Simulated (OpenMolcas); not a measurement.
**Co³⁺ among point charges: CASSCF levels and susceptibility**

Aim: the splitting of the states of Co³⁺ in the field of 6 point charges, its lowest levels with spin-orbit coupling and its magnetic susceptibility.

The numbers are computed with OpenMolcas 26.06 (state-averaged CASSCF, spin-orbit coupling by RASSI with atomic mean-field integrals), except any that are marked as measured or tabulated.

1 further run of the same task is left out (it didn't finish).

### 1 The atom as given

| Item | Value |
| --- | --- |
| Species | Co³⁺ (cobalt, Z = 27, 24 electrons) |
| Basis | ANO-RCC-VDZP [5s4p2d1f], 34 functions |
| Scalar Hamiltonian | DKH2, point nucleus |
| Inactive shells | 1s 2s 2p 3s 3p |
| Active space | 6 electrons in 5 orbitals (3d) |
| Some configurations of this space | 3d6 |
| Orbitals | optimised for each spin and parity, averaged over all roots |

The outer shells:

3d6
```
3d [↑↓][↑ ][↑ ][↑ ][↑ ]
```

The ion sits among 6 point charges of -2 e arranged as a tetragonal octahedron (D4h), 1.84 Å from the ion, with the axial distance 1.546 Å. The active orbitals were held to one l.

The work runs as a chain of OpenMolcas steps in one folder; each step below is one input file. Labels, J, g values, rates, χT and fits are worked out afterwards by a script from the matrices that RASSI stores. The input lists half of the charges; inversion (Group=XYZ) makes the rest.

### 2 GATEWAY and SEWARD: basis and integrals

File a.inp:

```
&GATEWAY
Coord
1

Co 0.0 0.0 0.0
Basis=ANO-RCC-VDZP
Group=XYZ
NoMove
AngMom=0.0 0.0 0.0
AMFI
XField
3 Angstrom 0
1.840000 0.000000 0.000000 -2.000000
0.000000 1.840000 0.000000 -2.000000
0.000000 0.000000 1.545600 -2.000000
&SEWARD
```

Started as:

```console
> OMP_NUM_THREADS=1 MOLCAS_MEM=1689 MOLCAS_PROJECT=a pymolcas a.inp > a.log
```

The program printed:

```text
Basis set label: CO.ANO-RCC...5S4P2D1F.

      Electronic valence basis set:
      ------------------
      Associated Effective Charge  27.000000 au
      Associated Actual Charge     27.000000 au
      Nuclear Model: Point charge

      Shell  nPrim  nBasis  Cartesian Spherical Contaminant
         s      21       5        X
         p      15       4        X
         d      10       2                 X
         f       6       1                 X
                  Relativistic Douglas-Kroll-Hess integrals:
                    - DKH order of Hamiltonian: 2
                    - DKH order of Properties : 0
                  Atomic mean-field integrals
```

### 3 CASSCF: quintets of even parity, 5 roots

File a.inp:

```
&RASSCF
FileOrb=start.orb
Symmetry=1
Spin=5
nActEl=6 0 0
Inactive=3 6
Ras2=5 0
CIRoot=5 5 1
SDav=5
CIMx=300
Iter=120 100
PrWF=0.3
OrbListing=Nothing
MaxOrb=0
SupSym
1
10 4 5 6 7 8 11 12 13 14 15
0
>>> COPY $Project.JobIph JOB001
```

Started as:

```console
> OMP_NUM_THREADS=1 MOLCAS_MEM=1689 MOLCAS_PROJECT=a pymolcas a.inp > a.log
```

start.orb holds the contracted functions of the basis, ordered by shell, or the orbitals of the step before.

The program printed, cut to the lines that bear on the results:

```text
[...]
      Number of active orbitals                  5
[...]
      Spin quantum number                      2.0
[...]
      Active orbitals                            5   0
[...]
      Number of CSFs                             5
      Number of root(s) required                 5
[...]
      Convergence after  9 iterations
[...]
      Natural orbitals and occupation numbers for root  1
      sym 1:   2.000000   1.000000   1.000000   1.000000   1.000000
      Natural orbitals and occupation numbers for root  2
      sym 1:   1.000000   1.000000   1.000000   2.000000   1.000000
      Natural orbitals and occupation numbers for root  3
      sym 1:   1.000000   2.000000   1.000000   1.000000   1.000000
::    RASSCF root number  1 Total energy:  -1400.90030339
::    RASSCF root number  2 Total energy:  -1400.87509474
::    RASSCF root number  3 Total energy:  -1400.87509474
::    RASSCF root number  4 Total energy:  -1400.87302795
::    RASSCF root number  5 Total energy:  -1400.82458164
```

### 4 CASSCF: triplets of even parity, 45 roots

File a.inp:

```
&RASSCF
FileOrb=start.orb
Symmetry=1
Spin=3
nActEl=6 0 0
Inactive=3 6
Ras2=5 0
CIRoot=45 45 1
SDav=45
CIMx=300
Iter=120 100
PrWF=0.3
OrbListing=Nothing
MaxOrb=0
SupSym
1
10 4 5 6 7 8 11 12 13 14 15
0
>>> COPY $Project.JobIph JOB002
```

The program printed, cut to the lines that bear on the results:

```text
[...]
      Number of active orbitals                  5
[...]
      Spin quantum number                      1.0
[...]
      Active orbitals                            5   0
[...]
      Number of CSFs                            45
      Number of root(s) required                45
[...]
      Convergence after  7 iterations
[...]
      Natural orbitals and occupation numbers for root  1
      sym 1:   0.168820   1.109569   1.820067   1.868162   1.033381
      Natural orbitals and occupation numbers for root  2
      sym 1:   1.109569   1.820067   0.168820   1.868162   1.033381
      Natural orbitals and occupation numbers for root  3
      sym 1:   1.133883   1.827577   0.103291   1.827577   1.107672
::    RASSCF root number  1 Total energy:  -1400.79436905
::    RASSCF root number  2 Total energy:  -1400.79436905
::    RASSCF root number  3 Total energy:  -1400.79212458
[...]
::    RASSCF root number 27 Total energy:  -1400.70102097
::    RASSCF root number 28 Total energy:  -1400.70102097
::    RASSCF root number 29 Total energy:  -1400.69498848
::    RASSCF root number 30 Total energy:  -1400.68934793
```

### 5 Reference wave functions, singlets of even parity, 50 roots

File a.inp:

```
&RASSCF
FileOrb=start.orb
Symmetry=1
Spin=1
nActEl=6 0 0
Inactive=3 6
Ras2=5 0
CIRoot=50 50 1
SDav=50
CIMx=300
Iter=120 100
PrWF=0.3
OrbListing=Nothing
MaxOrb=0
SupSym
1
10 4 5 6 7 8 11 12 13 14 15
0
>>> COPY $Project.JobIph JOB003
```

The program printed, cut to the lines that bear on the results:

```text
[...]
      Number of active orbitals                  5
[...]
      Spin quantum number                      0.0
[...]
      Active orbitals                            5   0
[...]
      Number of CSFs                            50
      Number of root(s) required                50
[...]
      Convergence after  7 iterations
[...]
      Natural orbitals and occupation numbers for root  1
      sym 1:   1.944522   0.087736   0.176893   1.895424   1.895424
      Natural orbitals and occupation numbers for root  2
      sym 1:   0.065328   1.960961   1.007604   1.005146   1.960961
      Natural orbitals and occupation numbers for root  3
      sym 1:   0.990015   0.184405   1.941156   1.826159   1.058264
::    RASSCF root number  1 Total energy:  -1400.75172759
::    RASSCF root number  2 Total energy:  -1400.73543248
::    RASSCF root number  3 Total energy:  -1400.73485607
[...]
::    RASSCF root number 27 Total energy:  -1400.63582142
::    RASSCF root number 28 Total energy:  -1400.62104658
::    RASSCF root number 29 Total energy:  -1400.61806560
::    RASSCF root number 30 Total energy:  -1400.60494786
```

### 6 State interaction with spin-orbit coupling

File a.inp:

```
&RASSI
NrOfJobIphs=3 5 45 50
1 2 3 4 5
1 2 3 4 5 6 7 8 9 10 11 12 13 14 15 16 17 18 19 20 21 22 23 24 25 26 27
28 29 30 31 32 33 34 35 36 37 38 39 40 41 42 43 44 45
1 2 3 4 5 6 7 8 9 10 11 12 13 14 15 16 17 18 19 20 21 22 23 24 25 26 27
28 29 30 31 32 33 34 35 36 37 38 39 40 41 42 43 44 45 46 47 48 49 50
IphNames
JOB001
JOB002
JOB003
EJob
SpinOrbit
DIPRint=1.0
SOCoupling=1000.0
Subsets=2
Property=9
'ANGMOM' 1 'ANGMOM' 2 'ANGMOM' 3 'MLTPL  1' 1 'MLTPL  1' 2 'MLTPL  1' 3
'AMFI' 1 'AMFI' 2 'AMFI' 3
SOProperty=3
'ANGMOM' 1 'ANGMOM' 2 'ANGMOM' 3
```

Started as:

```console
> OMP_NUM_THREADS=1 MOLCAS_MEM=1689 MOLCAS_PROJECT=a pymolcas a.inp > a.log
```

The program printed:

```text
SPIN-FREE ENERGIES:
  (Shifted by EMIN (a.u.) =      -1400.9003033950)

 SF State       Relative EMIN(au)   Rel lowest level(eV)    D:o, cm**(-1)      L_eff

     1             0.0000000000        0.0000000000              0.0000         2.0
     2             0.0252086581        0.6859625328           5532.6609         2.0
     3             0.0252086581        0.6859625328           5532.6609         2.0
     4             0.0272754496        0.7422027932           5986.2692         2.0
     5             0.0757217550        2.0604939223          16619.0043         2.0
     6             0.1059343485        2.8826204729          23249.9021         4.1
     7             0.1059343485        2.8826204729          23249.9021         4.1
     8             0.1081788163        2.9436955540          23742.5058         4.1
     9             0.1248046465        3.3961074422          27391.4538         4.7
    10             0.1270285068        3.4566217633          27879.5347         4.4
    11             0.1270285068        3.4566217633          27879.5347         4.4
    12             0.1305677387        3.5529291688          28656.3063         4.1
    13             0.1343719087        3.6564459077          29491.2251         4.5
    14             0.1343719087        3.6564459077          29491.2251         4.5
    15             0.1384733172        3.7680509192          30391.3802         4.5
    51             0.1485758052        4.0429536222          32608.6201         4.9
    16             0.1487653697        4.0481119338          32650.2247         4.8
    18             0.1531947453        4.1686413845          33622.3602         3.0
    17             0.1531947453        4.1686413845          33622.3602         3.0
    19             0.1545654375        4.2059398195          33923.1924         4.1
    20             0.1551382873        4.2215278571          34048.9184         3.5
    22             0.1578800299        4.2961344743          34650.6614         3.9
    21             0.1578800299        4.2961344743          34650.6614         3.9
    23             0.1644995978        4.4762620926          36103.4886         3.3
    52             0.1648709151        4.4863661519          36184.9833         5.2
    53             0.1654473274        4.5020511301          36311.4912         5.3
    54             0.1654473274        4.5020511301          36311.4912         5.3
    24             0.1687006356        4.5905781542          37025.5098         2.6
    25             0.1733856914        4.7180650179          38053.7607         3.8
    26             0.1743380293        4.7439794524          38262.7747         3.3
    27             0.1743380293        4.7439794524          38262.7747         3.3
    28             0.1777466699        4.8367332888          39010.8849         3.8
    29             0.1787573997        4.8642366476          39232.7144         3.8
    55             0.1800623110        4.8997450923          39519.1093         5.9
    30             0.1825193371        4.9666041801          40058.3642         4.2
    31             0.1825193371        4.9666041801          40058.3642         4.2
    56             0.1826926804        4.9713210898          40096.4087         4.8
    57             0.1884157980        5.1270550540          41352.4878         5.6
    58             0.1884157980        5.1270550540          41352.4878         5.6
    32             0.1992824201        5.4227509042          43737.4357         3.1
Eigenvalues of complex Hamiltonian:
   -----------------------------------
  (Shifted by EMIN (a.u.) =      -1400.9003033950)

 SO State       Relative EMIN(au)   Rel lowest level(eV)    D:o, cm**(-1)     J-value

     1            -0.0005567749        0.0000000000              0.0000         1.6
     2            -0.0005557071        0.0000290551              0.2343         1.6
     3            -0.0003439053        0.0057924774             46.7195         2.3
     4            -0.0003439053        0.0057924774             46.7195         2.3
     5            -0.0002719818        0.0077496149             62.5049         2.5
     6             0.0233272654        0.6499178448           5241.9409         2.6
     7             0.0233272654        0.6499178448           5241.9409         2.6
     8             0.0234037768        0.6519998267           5258.7332         3.2
     9             0.0243673437        0.6782198191           5470.2118         2.6
    10             0.0245395342        0.6829053606           5508.0032         2.9
    11             0.0245395342        0.6829053606           5508.0032         2.9
    12             0.0249513711        0.6941120125           5598.3909         3.0
    13             0.0252357908        0.7018514680           5660.8139         2.9
    14             0.0263130094        0.7311640779           5897.2360         2.3
    15             0.0263130094        0.7311640779           5897.2360         2.3
    16             0.0277918538        0.7714054860           6221.8048         1.3
    17             0.0278508569        0.7730110408           6234.7545         1.2
    18             0.0279235441        0.7749889601           6250.7075         1.6
    19             0.0279235441        0.7749889601           6250.7075         1.6
    20             0.0279411323        0.7754675598           6254.5677         1.7
    21             0.0755696039        2.0715042968          16707.8089         2.3
    22             0.0755696468        2.0715054644          16707.8183         2.3
    23             0.0756196586        2.0728663550          16718.7947         2.7
    24             0.0756196586        2.0728663550          16718.7947         2.7
    25             0.0756359076        2.0733085128          16722.3609         2.8
    26             0.1033126841        2.8264319684          22796.7112         3.8
    27             0.1040613189        2.8468033576          22961.0176         3.4
    28             0.1050853838        2.8746695830          23185.7738         4.1
    29             0.1050853838        2.8746695830          23185.7738         4.1
    30             0.1068305957        2.9221592195          23568.8036         3.7
    31             0.1069749637        2.9260876738          23600.4887         3.6
    32             0.1077941893        2.9483799366          23780.2879         4.1
    33             0.1086296365        2.9711136130          23963.6474         3.9
    34             0.1086296365        2.9711136130          23963.6474         3.9
    35             0.1243320883        3.3983990944          27409.9372         4.4
    36             0.1243320883        3.3983990944          27409.9372         4.4
    37             0.1246367150        3.4066884101          27476.7951         4.5
    38             0.1262858842        3.4515645884          27838.7458         4.0
    39             0.1266095781        3.4603727493          27909.7884         4.0
    40             0.1267925296        3.4653511116          27949.9416         3.9
    41             0.1267925296        3.4653511116          27949.9416         3.9
Weights of the five most important spin-orbit-free states for each spin-orbit state.

 SO State  Total energy (au)           Spin-free states, spin, and weights
 -------------------------------------------------------------------------------------------------------
    1        -0.000557       1 2.0  0.9872    4 2.0  0.0100    3 2.0  0.0005    2 2.0  0.0005    6 1.0  0.0005
    2        -0.000556       1 2.0  0.9872    4 2.0  0.0101    2 2.0  0.0005    3 2.0  0.0005    6 1.0  0.0005
    3        -0.000344       1 2.0  0.9924    4 2.0  0.0026    3 2.0  0.0023    2 2.0  0.0015   23 1.0  0.0003
    4        -0.000344       1 2.0  0.9924    4 2.0  0.0026    2 2.0  0.0023    3 2.0  0.0015   23 1.0  0.0003
    5        -0.000272       1 2.0  0.9942    3 2.0  0.0024    2 2.0  0.0024   23 1.0  0.0003    7 1.0  0.0001
    6         0.023327       3 2.0  0.4467    2 2.0  0.4428    4 2.0  0.1072    1 2.0  0.0019   20 1.0  0.0003
    7         0.023327       2 2.0  0.4467    3 2.0  0.4428    4 2.0  0.1072    1 2.0  0.0019   20 1.0  0.0003
    8         0.023404       3 2.0  0.4061    2 2.0  0.4061    4 2.0  0.1851    5 2.0  0.0010   20 1.0  0.0003
    9         0.024367       3 2.0  0.4963    2 2.0  0.4963    1 2.0  0.0048    5 2.0  0.0012   23 1.0  0.0002
   10         0.024540       3 2.0  0.8134    2 2.0  0.1015    4 2.0  0.0803    1 2.0  0.0017    5 2.0  0.0016
   11         0.024540       2 2.0  0.8134    3 2.0  0.1015    4 2.0  0.0803    1 2.0  0.0017    5 2.0  0.0016
   12         0.024951       2 2.0  0.4121    3 2.0  0.4121    4 2.0  0.1700    5 2.0  0.0031    8 1.0  0.0009
```

These steps took 16 s in all on 1 thread, shared host.

States without spin-orbit coupling:

```
state  degeneracy  E (cm-1)  free-ion L (%)
  5B2           1         0         D (100)
   5E           2      5533         D (100)
  5B1           1      5986         D (100)
  5A1           1     16619         D (100)
   3E           2     23250          H (49)
  3A2           1     23743          H (64)
  3B2           1     27391          H (80)
   3E           2     27880          H (64)
  3A2           1     28656          H (48)
   3E           2     29491          H (72)
  3A1           1     30391          H (57)
  1A1           1     32609          G (49)
  3B1           1     32650          H (90)
   3E           2     33622          P (52)
  3A2           1     33923          H (48)
  3B2           1     34049          G (48)
   3E           2     34651          F (36)
  3B1           1     36103          F (67)
  1A2           1     36185          I (58)
   1E           2     36311          I (65)
  3A2           1     37026          P (46)
  3B2           1     38054          G (47)
   3E           2     38263          F (68)
  3B1           1     39011          G (83)
```

With spin-orbit coupling:

```
E (cm-1)  Degeneracy  Label  2S+1               g
     0.0           1     A1     5                
     0.2           1     A2     5                
    46.7           2      E     5  0.00 0.00 4.41
    62.5           1     B2     5                
    5242           2      E     5  0.00 0.00 8.22
    5259           1     B1     5                
    5470           1     B2     5                
    5508           2      E     5  0.00 0.00 0.35
    5598           1     A1     5                
    5661           1     A2     5                
    5897           2      E     5  0.00 0.00 5.96
    6222           1     A1     5                
    6235           1     A2     5                
    6251           2      E     5  0.00 0.00 2.99
    6255           1     B1     5                
   16708           2            5  0.00 0.00 8.00
   16719           2      E     5  0.00 0.00 4.00
   16722           1     A1     5                
   22797           1     A1     3                
   22961           1     A2     3                
   23186           2      E     3  0.00 0.00 1.35
   23569           1     B1     3                
   23600           1     B2     3                
   23780           1     A1     3
```

The table of states holds 24 of 76 computed; the rest, higher up, is left out. Principal g values are given for doublets only; a zero marks a field direction without first-order Zeeman splitting.

Powder χT (cm³ K/mol): 2.48 at 2 K, 2.58 at 5 K, 2.73 at 10 K, 3.00 at 20 K, 3.28 at 50 K, 3.35 at 100 K, 3.36 at 150 K, 3.37 at 200 K, 3.38 at 250 K, 3.38 at 300 K.

Orbitals of the lowest block (energies include the constant potential of the surroundings):

```
shell     space  energy (hartree)  mean occupation  ⟨r²⟩ (bohr²)
   1s  inactive         -283.5052            2.000       0.00421
   2s  inactive          -33.2284            2.000        0.0761
   2p  inactive          -27.9987            6.000        0.0618
   3s  inactive           -2.3753            2.000         0.689
   3p  inactive           -0.7730            6.000         0.769
   3d      RAS2                              6.000          1.15
```

### 7 Results

| quantity | value |
| --- | --- |
| method | CASSCF |
| spin-free ground state | 5B2, 1-fold in its orbital part |
| first state of the same spin within the active space | 5E at 5530 cm⁻¹ |
| lowest level | 1-fold A1 |
| next level | 0.2 cm⁻¹ |
| χT at 300 K | 3.38 cm³ K/mol |
| effective moment at 300 K | 5.20 μB |

What this shows: The spin-free ground state (5B2) comes to 100 % from free-ion D terms and keeps the highest spin of the shell. χT at 300 K is 3.38, against 3.01 cm³ K/mol for the spin alone, so orbital moment adds to it. An active space of the d shell alone favours high spin; real ions in strong fields can be low spin. The field of point charges can differ much from that of real complexes. With metal d orbitals alone active, the gaps between spin states are rough; where two lie within a few thousand cm-1, their order is open. Point charges carry no covalency, so the field is a model and not that of real ligands.
